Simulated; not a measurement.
**Cis-Ni(H2O)2(acac)2 (C₁₀H₁₈NiO₆) (triplet): one molecule under many settings**

How do the results and run time of cis-Ni(H2O)2(acac)2 (C₁₀H₁₈NiO₆) (triplet) respond when the settings are drawn wide?

Program: an electronic-structure code, Gaussian basis. Level of theory: the settings change from run to run. These are calculated values, not measurements.

1 further run of the same task is left out (it didn't finish).

## Step 1: The relaxed structure

The geometry comes from an earlier relaxation with PBE-D4/def2-SVP; it is a stationary point, not always the lowest conformer.

35 atoms, charge 0, spin multiplicity 3.

Atoms are counted from 1 here; the program's logs count them from 0.

Bond lengths: Ni1–O2 2.265 Å, Ni1–O5 2.189 Å, Ni1–O8 2.002 Å, Ni1–O14 2.006 Å, Ni1–O22 1.993 Å, Ni1–O28 1.969 Å, O2–H3 0.991 Å, O2–H4 0.979 Å, O5–H6 0.980 Å, O5–H7 0.986 Å, O8–C9 1.280 Å, C9–C10 1.516 Å, C9–C11 1.417 Å, C10–H15 1.106 Å, C10–H16 1.110 Å, C10–H17 1.109 Å, C11–C12 1.416 Å, C11–H18 1.099 Å and more. Angles: O2–Ni1–O5 80.9°, O2–Ni1–O8 84.4°, O2–Ni1–O14 97.3°, O2–Ni1–O22 74.8°, O2–Ni1–O28 169.9°, O5–Ni1–O8 160.5°, O5–Ni1–O14 77.0°, O5–Ni1–O22 97.0°, O5–Ni1–O28 100.7°, O8–Ni1–O14 92.3°, O8–Ni1–O22 91.4°, O8–Ni1–O28 96.0°, O14–Ni1–O22 170.9°, O14–Ni1–O28 92.8°, O22–Ni1–O28 95.1°, Ni1–O2–H3 80.8°, Ni1–O2–H4 91.1°, H3–O2–H4 102.7° and more.

## Step 2: revPBE/def2-SVPD

Options: density fitting with def2-universal-jkfit.

in.yaml

```yaml
crystal:
  periodic: [false, false, false]
  atoms:
    - {symbol: Ni, position_ang: [0.838853, 0.028250, 0.691925]}
    - {symbol: O, position_ang: [0.938417, -0.440230, 2.905279]}
    - {symbol: H, position_ang: [0.907668, -1.364182, 2.548279]}
    - {symbol: H, position_ang: [-0.009017, -0.220091, 3.014518]}
    - {symbol: O, position_ang: [2.954219, 0.468240, 1.044400]}
    - {symbol: H, position_ang: [2.860066, 0.337513, 2.011529]}
    - {symbol: H, position_ang: [2.713376, 1.419075, 0.941451]}
    - {symbol: O, position_ang: [-1.142587, -0.052450, 0.963494]}
    - {symbol: C, position_ang: [-1.904413, 0.940802, 0.694312]}
    - {symbol: C, position_ang: [-3.382731, 0.614570, 0.617290]}
    - {symbol: C, position_ang: [-1.485507, 2.277294, 0.477169]}
    - {symbol: C, position_ang: [-0.156376, 2.753655, 0.581731]}
    - {symbol: C, position_ang: [0.123313, 4.227475, 0.379714]}
    - {symbol: O, position_ang: [0.862272, 2.027676, 0.851969]}
    - {symbol: H, position_ang: [-4.018825, 1.505743, 0.462283]}
    - {symbol: H, position_ang: [-3.550695, -0.101876, -0.213901]}
    - {symbol: H, position_ang: [-3.695195, 0.095281, 1.546474]}
    - {symbol: H, position_ang: [-2.264781, 3.015625, 0.244063]}
    - {symbol: H, position_ang: [-0.793446, 4.825672, 0.224041]}
    - {symbol: H, position_ang: [0.789822, 4.351633, -0.499476]}
    - {symbol: H, position_ang: [0.675748, 4.624400, 1.256109]}
    - {symbol: O, position_ang: [0.983528, -1.956677, 0.800749]}
    - {symbol: C, position_ang: [0.763344, -2.727955, -0.201213]}
    - {symbol: C, position_ang: [0.724249, -4.207877, 0.114462]}
    - {symbol: C, position_ang: [0.574607, -2.295206, -1.531074]}
    - {symbol: C, position_ang: [0.610046, -0.949363, -1.991447]}
    - {symbol: C, position_ang: [0.457127, -0.687469, -3.477652]}
    - {symbol: O, position_ang: [0.774491, 0.091478, -1.274673]}
    - {symbol: H, position_ang: [0.531572, -4.834074, -0.775891]}
    - {symbol: H, position_ang: [1.688493, -4.513305, 0.571236]}
    - {symbol: H, position_ang: [-0.062804, -4.402123, 0.872607]}
    - {symbol: H, position_ang: [0.406973, -3.073934, -2.287450]}
    - {symbol: H, position_ang: [0.187381, -1.593094, -4.052228]}
    - {symbol: H, position_ang: [1.411308, -0.282073, -3.876413]}
    - {symbol: H, position_ang: [-0.310484, 0.097585, -3.633665]}
basis:
  gaussian: {orbitals: def2-SVPD, fitting: {mean_field: def2-universal-jkfit}}
magnetization: {spin_polarized: true, initial_magnetization: 2}
hamiltonian: {xc: {name: revPBE}}
scf: {omitted_lower_state_checks: [starts]}
output: {forces: true}
```

The run is started by

```
> dft run in.yaml --threads 2 --pin off --events-out ev --progress --plain --max-ram 22528MiB --backend cuda --devices 0, --max-vram 18GiB
```

The program printed:

```text
Functional definition: revPBE
  name "revPBE"
  cite "Zhang & Yang, Phys. Rev. Lett. 80, 890 (1998) doi:10.1103/PhysRevLett.80.890"
  cite "Perdew, Burke & Ernzerhof, Phys. Rev. Lett. 77, 3865 (1996) doi:10.1103/PhysRevLett.77.3865"
  parameter kappa = 1.245
  parameter beta = 0.06672455060314922
  exchange = pbe_x(kappa = kappa, mu = beta*pi^2/3)
  correlation = pbe_c(beta = beta)
these checks for a lower state are left out or cut short: starts
1800 factors; integrals over basis functions are off by at most 2.5e-1 eV
mean field evaluation 1: about -63926.4165 eV, gradient 9.5e1 eV
mean field evaluation 2: about -63785.7060 eV, gradient 2.1e2 eV
mean field evaluation 4: about -63937.9217 eV, gradient 7.6e1 eV
mean field evaluation 8: about -63963.1873 eV, gradient 6.8e0 eV
mean field evaluation 16: about -63963.3682 eV, gradient 3.3e-2 eV
mean field -63963.36815847 eV, -2350.6104238956 hartree, gradient 1.6e-5 eV, S^2 2.004843; 0 other end points of the search recorded, 0 dependent functions left out
the calculation of the forces begins
reference -63963.36827933 eV, -2350.6104283371 hartree; 78, 76 occupied and 438, 440 virtual orbitals, 1800 factors
Total energy: -63963.36827933 eV, -2350.6104283371 hartree
Atom 0 at     0.838853     0.028250     0.691925 Å, force    -0.016648     0.003654     0.070654 eV/Å
Atom 1 at     0.938417    -0.440230     2.905279 Å, force    -0.273127    -0.200995     0.193850 eV/Å
Atom 2 at     0.907668    -1.364182     2.548279 Å, force     0.079733     0.112061     0.176437 eV/Å
Atom 3 at    -0.009017    -0.220091     3.014518 Å, force     0.153825     0.025464     0.118694 eV/Å
Atom 4 at     2.954219     0.468240     1.044400 Å, force     0.156492     0.215331     0.230888 eV/Å
Atom 5 at     2.860066     0.337513     2.011529 Å, force     0.191392    -0.047039    -0.137876 eV/Å
Atom 6 at     2.713376     1.419075     0.941451 Å, force     0.175137    -0.124216    -0.058631 eV/Å
Atom 7 at    -1.142587    -0.052450     0.963494 Å, force    -0.132234    -0.121029     0.000964 eV/Å
Atom 8 at    -1.904413     0.940802     0.694312 Å, force    -0.152868     0.070144     0.020743 eV/Å
Atom 9 at    -3.382731     0.614570     0.617290 Å, force    -0.271666    -0.094985    -0.005279 eV/Å
Atom 10 at    -1.485507     2.277294     0.477169 Å, force    -0.113141     0.127122    -0.059271 eV/Å
Atom 11 at    -0.156376     2.753655     0.581731 Å, force    -0.072149     0.123570     0.016189 eV/Å
Atom 12 at     0.123313     4.227475     0.379714 Å, force     0.076576     0.281331    -0.039227 eV/Å
Atom 13 at     0.862272     2.027676     0.851969 Å, force     0.061239     0.139068     0.008131 eV/Å
Atom 14 at    -4.018825     1.505743     0.462283 Å, force     0.031845    -0.050965     0.011753 eV/Å
Atom 15 at    -3.550695    -0.101876    -0.213901 Å, force    -0.002644     0.043994     0.024010 eV/Å
Atom 16 at    -3.695195     0.095281     1.546474 Å, force    -0.001253     0.042453    -0.034497 eV/Å
Atom 17 at    -2.264781     3.015625     0.244063 Å, force     0.043248    -0.044836     0.016586 eV/Å
Atom 18 at    -0.793446     4.825672     0.224041 Å, force     0.052034    -0.029789     0.009906 eV/Å
Atom 19 at     0.789822     4.351633    -0.499476 Å, force    -0.041938     0.002391     0.030244 eV/Å
Atom 20 at     0.675748     4.624400     1.256109 Å, force    -0.039068    -0.010968    -0.030339 eV/Å
Atom 21 at     0.983528    -1.956677     0.800749 Å, force     0.062960    -0.143218     0.024010 eV/Å
Atom 22 at     0.763344    -2.727955    -0.201213 Å, force     0.010911    -0.127663    -0.035354 eV/Å
Atom 23 at     0.724249    -4.207877     0.114462 Å, force    -0.000162    -0.275289     0.079326 eV/Å
Atom 24 at     0.574607    -2.295206    -1.531074 Å, force    -0.017131    -0.098758    -0.120663 eV/Å
Atom 25 at     0.610046    -0.949363    -1.991447 Å, force     0.008907    -0.108234    -0.145698 eV/Å
Atom 26 at     0.457127    -0.687469    -3.477652 Å, force    -0.013723     0.091659    -0.281221 eV/Å
Atom 27 at     0.774491     0.091478    -1.274673 Å, force     0.050707     0.158742    -0.132779 eV/Å
Atom 28 at     0.531572    -4.834074    -0.775891 Å, force     0.012811     0.027437     0.047128 eV/Å
Atom 29 at     1.688493    -4.513305     0.571236 Å, force    -0.033468     0.005627    -0.032148 eV/Å
Atom 30 at    -0.062804    -4.402123     0.872607 Å, force     0.021125     0.003553    -0.045937 eV/Å
Atom 31 at     0.406973    -3.073934    -2.287450 Å, force     0.005088     0.043524     0.040130 eV/Å
Atom 32 at     0.187381    -1.593094    -4.052228 Å, force     0.010944     0.054601     0.027218 eV/Å
Atom 33 at     1.411308    -0.282073    -3.876413 Å, force    -0.047234    -0.035182     0.020304 eV/Å
Atom 34 at    -0.310484     0.097585    -3.633665 Å, force     0.023484    -0.058559    -0.008245 eV/Å
Dipole moment:    -0.363254     0.044776     0.026294 e Å
Checks for a lower state left out: starts
```

Wall time 12 s (1 × H100 (card shared with other runs) with 2 threads of AMD EPYC 7R13, shared host).

Largest force 0.391 eV/Å, dipole 1.76 D, ⟨S²⟩ 2.005.

## Step 3: r2SCAN50/6-31G

Options: a grid of angular degree 23.

Changes to in.yaml since step 2:

```diff
@@ -39,5 +39,5 @@
 basis:
-  gaussian: {orbitals: def2-SVPD, fitting: {mean_field: def2-universal-jkfit}}
+  gaussian: {orbitals: 6-31G, final_grid: {core_spheres: 8, valence_spheres: 7, degree: 23}}
 magnetization: {spin_polarized: true, initial_magnetization: 2}
-hamiltonian: {xc: {name: revPBE}}
+hamiltonian: {xc: {name: r2SCAN50}}
 scf: {omitted_lower_state_checks: [starts]}
```

Launched as before.

The program printed:

```text
Functional definition: r2SCAN50
  name "r2SCAN50"
  cite "Bursch, Neugebauer, Ehlert & Grimme, J. Chem. Phys. 156, 134105 (2022) doi:10.1063/5.0086040"
  cite "Furness, Kaplan, Ning, Perdew & Sun, J. Phys. Chem. Lett. 11, 8208 (2020) doi:10.1021/acs.jpclett.0c02405"
  cite "Furness, Kaplan, Ning, Perdew & Sun, J. Phys. Chem. Lett. 11, 9248 (2020) doi:10.1021/acs.jpclett.0c03077"
  parent r2scan
  parameter a = 0.5
  parameter k0 = 0.174
  parameter k1 = 0.065
  parameter a1 = 4.9479
  exchange = (1 - a)*r2scan_x(k0 = k0, k1 = k1, a1 = a1) + a*exact_x
  correlation = r2scan_c
these checks for a lower state are left out or cut short: starts
2570 factors; integrals over basis functions are off by at most 2.5e-4 eV
mean field evaluation 1: about -63935.9662 eV, gradient 7.2e1 eV
mean field evaluation 2: about -63209.4178 eV, gradient 2.9e2 eV
mean field evaluation 4: about -63937.8521 eV, gradient 7.8e1 eV
mean field evaluation 8: about -63959.6787 eV, gradient 6.2e0 eV
mean field evaluation 16: about -63959.7800 eV, gradient 1.1e-1 eV
mean field evaluation 32: about -63959.7821 eV, gradient 4.5e-3 eV
mean field evaluation 64: about -63959.7821 eV, gradient 3.6e-5 eV
mean field -63959.78209202 eV, -2350.4786383845 hartree, gradient 2.6e-6 eV, S^2 2.002369; 0 other end points of the search recorded, 0 dependent functions left out
the calculation of the forces begins
reference -63959.78210265 eV, -2350.4786387751 hartree; 78, 76 occupied and 131, 133 virtual orbitals, 2570 factors
Total energy: -63959.78210265 eV, -2350.4786387751 hartree
Atom 0 at     0.838853     0.028250     0.691925 Å, force     0.297351    -0.001074    -0.204157 eV/Å
Atom 1 at     0.938417    -0.440230     2.905279 Å, force    -1.399845    -0.866055    -0.974533 eV/Å
Atom 2 at     0.907668    -1.364182     2.548279 Å, force     0.646189     0.348167     0.390002 eV/Å
Atom 3 at    -0.009017    -0.220091     3.014518 Å, force     0.680709     0.340326     0.350058 eV/Å
Atom 4 at     2.954219     0.468240     1.044400 Å, force    -1.177613     1.172829     1.298244 eV/Å
Atom 5 at     2.860066     0.337513     2.011529 Å, force     0.456658    -0.512706    -0.513433 eV/Å
Atom 6 at     2.713376     1.419075     0.941451 Å, force     0.495810    -0.482027    -0.566454 eV/Å
Atom 7 at    -1.142587    -0.052450     0.963494 Å, force     0.380538     0.337048     0.178947 eV/Å
Atom 8 at    -1.904413     0.940802     0.694312 Å, force    -0.573658     0.805714    -0.255271 eV/Å
Atom 9 at    -3.382731     0.614570     0.617290 Å, force    -0.193109    -0.097157    -0.027183 eV/Å
Atom 10 at    -1.485507     2.277294     0.477169 Å, force     0.019100     0.044898     0.124866 eV/Å
Atom 11 at    -0.156376     2.753655     0.581731 Å, force    -0.915393     0.398836    -0.205097 eV/Å
Atom 12 at     0.123313     4.227475     0.379714 Å, force     0.093525     0.204780    -0.044072 eV/Å
Atom 13 at     0.862272     2.027676     0.851969 Å, force    -0.082402    -0.382791     0.066692 eV/Å
Atom 14 at    -4.018825     1.505743     0.462283 Å, force     0.521161    -0.647317     0.117541 eV/Å
Atom 15 at    -3.550695    -0.101876    -0.213901 Å, force     0.151322     0.538290     0.577638 eV/Å
Atom 16 at    -3.695195     0.095281     1.546474 Å, force     0.260337     0.409841    -0.651659 eV/Å
Atom 17 at    -2.264781     3.015625     0.244063 Å, force     0.656231    -0.631009     0.193430 eV/Å
Atom 18 at    -0.793446     4.825672     0.224041 Å, force     0.668132    -0.491584     0.119923 eV/Å
Atom 19 at     0.789822     4.351633    -0.499476 Å, force    -0.498345    -0.122493     0.617733 eV/Å
Atom 20 at     0.675748     4.624400     1.256109 Å, force    -0.427082    -0.325110    -0.607624 eV/Å
Atom 21 at     0.983528    -1.956677     0.800749 Å, force    -0.077578     0.395554    -0.019184 eV/Å
Atom 22 at     0.763344    -2.727955    -0.201213 Å, force    -0.163855    -0.416582    -0.959875 eV/Å
Atom 23 at     0.724249    -4.207877     0.114462 Å, force     0.010198    -0.225927     0.092955 eV/Å
Atom 24 at     0.574607    -2.295206    -1.531074 Å, force     0.045097    -0.096251     0.083692 eV/Å
Atom 25 at     0.610046    -0.949363    -1.991447 Å, force    -0.092201    -0.702819    -0.525673 eV/Å
Atom 26 at     0.457127    -0.687469    -3.477652 Å, force     0.014398     0.059224    -0.200888 eV/Å
Atom 27 at     0.774491     0.091478    -1.274673 Å, force    -0.010210    -0.408295     0.251323 eV/Å
Atom 28 at     0.531572    -4.834074    -0.775891 Å, force     0.142197     0.508152     0.642188 eV/Å
Atom 29 at     1.688493    -4.513305     0.571236 Å, force    -0.673857     0.262968    -0.356073 eV/Å
Atom 30 at    -0.062804    -4.402123     0.872607 Å, force     0.544462     0.179079    -0.568881 eV/Å
Atom 31 at     0.406973    -3.073934    -2.287450 Å, force     0.141227     0.657528     0.629418 eV/Å
Atom 32 at     0.187381    -1.593094    -4.052228 Å, force     0.192399     0.664329     0.457774 eV/Å
Atom 33 at     1.411308    -0.282073    -3.876413 Å, force    -0.675805    -0.315072     0.336385 eV/Å
Atom 34 at    -0.310484     0.097585    -3.633665 Å, force     0.543915    -0.603293     0.151249 eV/Å
Dipole moment:    -0.575199     0.073400     0.017393 e Å
Checks for a lower state left out: starts
```

Wall time 17 s (1 × H100 (card shared with other runs) with 2 threads of AMD EPYC 7R13, shared host).

Largest force 2.109 eV/Å, dipole 2.79 D, ⟨S²⟩ 2.002.

## Step 4: BLYP/6-31G*

Set apart from the defaults: atoms shaken by 0.03 Å, D4 dispersion, the search for lower states set to light.

in.yaml

```yaml
crystal:
  periodic: [false, false, false]
  atoms:
    - {symbol: Ni, position_ang: [0.831447, 0.019691, 0.648341]}
    - {symbol: O, position_ang: [0.927636, -0.488961, 2.916327]}
    - {symbol: H, position_ang: [0.915220, -1.382533, 2.472584]}
    - {symbol: H, position_ang: [0.029104, -0.226744, 3.035907]}
    - {symbol: O, position_ang: [2.977286, 0.502867, 0.992621]}
    - {symbol: H, position_ang: [2.844859, 0.349541, 1.974583]}
    - {symbol: H, position_ang: [2.730106, 1.419988, 0.987099]}
    - {symbol: O, position_ang: [-1.124218, -0.008192, 0.931540]}
    - {symbol: C, position_ang: [-1.895415, 0.936388, 0.701381]}
    - {symbol: C, position_ang: [-3.394241, 0.609347, 0.632612]}
    - {symbol: C, position_ang: [-1.480287, 2.231527, 0.452971]}
    - {symbol: C, position_ang: [-0.133656, 2.770545, 0.551046]}
    - {symbol: C, position_ang: [0.128306, 4.229904, 0.328269]}
    - {symbol: O, position_ang: [0.822334, 2.057534, 0.815358]}
    - {symbol: H, position_ang: [-4.071956, 1.516559, 0.488539]}
    - {symbol: H, position_ang: [-3.545116, -0.085845, -0.207526]}
    - {symbol: H, position_ang: [-3.737571, 0.166772, 1.513778]}
    - {symbol: H, position_ang: [-2.250746, 3.052291, 0.230355]}
    - {symbol: H, position_ang: [-0.832701, 4.818544, 0.272775]}
    - {symbol: H, position_ang: [0.763448, 4.317412, -0.452367]}
    - {symbol: H, position_ang: [0.675541, 4.627946, 1.268355]}
    - {symbol: O, position_ang: [0.991249, -1.918360, 0.773962]}
    - {symbol: C, position_ang: [0.698550, -2.672115, -0.175524]}
    - {symbol: C, position_ang: [0.762057, -4.199963, 0.137260]}
    - {symbol: C, position_ang: [0.605994, -2.288986, -1.544318]}
    - {symbol: C, position_ang: [0.680844, -0.963864, -2.034685]}
    - {symbol: C, position_ang: [0.404830, -0.697542, -3.485880]}
    - {symbol: O, position_ang: [0.789499, 0.087896, -1.259504]}
    - {symbol: H, position_ang: [0.570164, -4.806475, -0.725593]}
    - {symbol: H, position_ang: [1.655970, -4.525873, 0.550219]}
    - {symbol: H, position_ang: [-0.080702, -4.402599, 0.845329]}
    - {symbol: H, position_ang: [0.395906, -3.070066, -2.225540]}
    - {symbol: H, position_ang: [0.212765, -1.629506, -4.076121]}
    - {symbol: H, position_ang: [1.407431, -0.254007, -3.824035]}
    - {symbol: H, position_ang: [-0.296442, 0.158028, -3.608686]}
basis:
  gaussian: {orbitals: "6-31G*"}
magnetization: {spin_polarized: true, initial_magnetization: 2}
hamiltonian: {xc: {name: BLYP}, dispersion: d4}
scf: {lower_state_search: light}
```

The command is unchanged.

The program printed:

```text
Functional definition: BLYP
  name "BLYP"
  cite "Becke, Phys. Rev. A 38, 3098 (1988) doi:10.1103/PhysRevA.38.3098"
  cite "Lee, Yang & Parr, Phys. Rev. B 37, 785 (1988) doi:10.1103/PhysRevB.37.785"
  parameter beta = 0.0042
  parameter a = 0.04918
  parameter b = 0.132
  parameter c = 0.2533
  parameter d = 0.349
  exchange = b88_x(beta = beta)
  correlation = lyp_c(a = a, b = b, c = c, d = d)
3627 factors; their error is unknown
mean field evaluation 1: about -63942.7158 eV, gradient 9.7e1 eV
mean field evaluation 2: about -63825.8085 eV, gradient 2.0e2 eV
mean field evaluation 4: about -63968.5238 eV, gradient 5.3e1 eV
mean field evaluation 8: about -63980.2161 eV, gradient 5.4e0 eV
mean field evaluation 16: about -63980.0380 eV, gradient 4.3e-1 eV
mean field evaluation 32: about -63980.0388 eV, gradient 5.7e-5 eV
mean field -63980.03877183 eV, -2351.2230576368 hartree, gradient 5.7e-5 eV, S^2 2.005873; 5 other end points of the search recorded, 0 dependent functions left out
reference -63980.03932979 eV, -2351.2230781414 hartree; 78, 76 occupied and 234, 236 virtual orbitals, 3627 factors
Total energy: -63982.35685046 eV, -2351.3082454554 hartree
```

It took 16 s on 1 × H100 (card shared with other runs) with 2 threads of AMD EPYC 7R13, shared host.

⟨S²⟩ 2.006.

(Continued in part 2 of 2.)
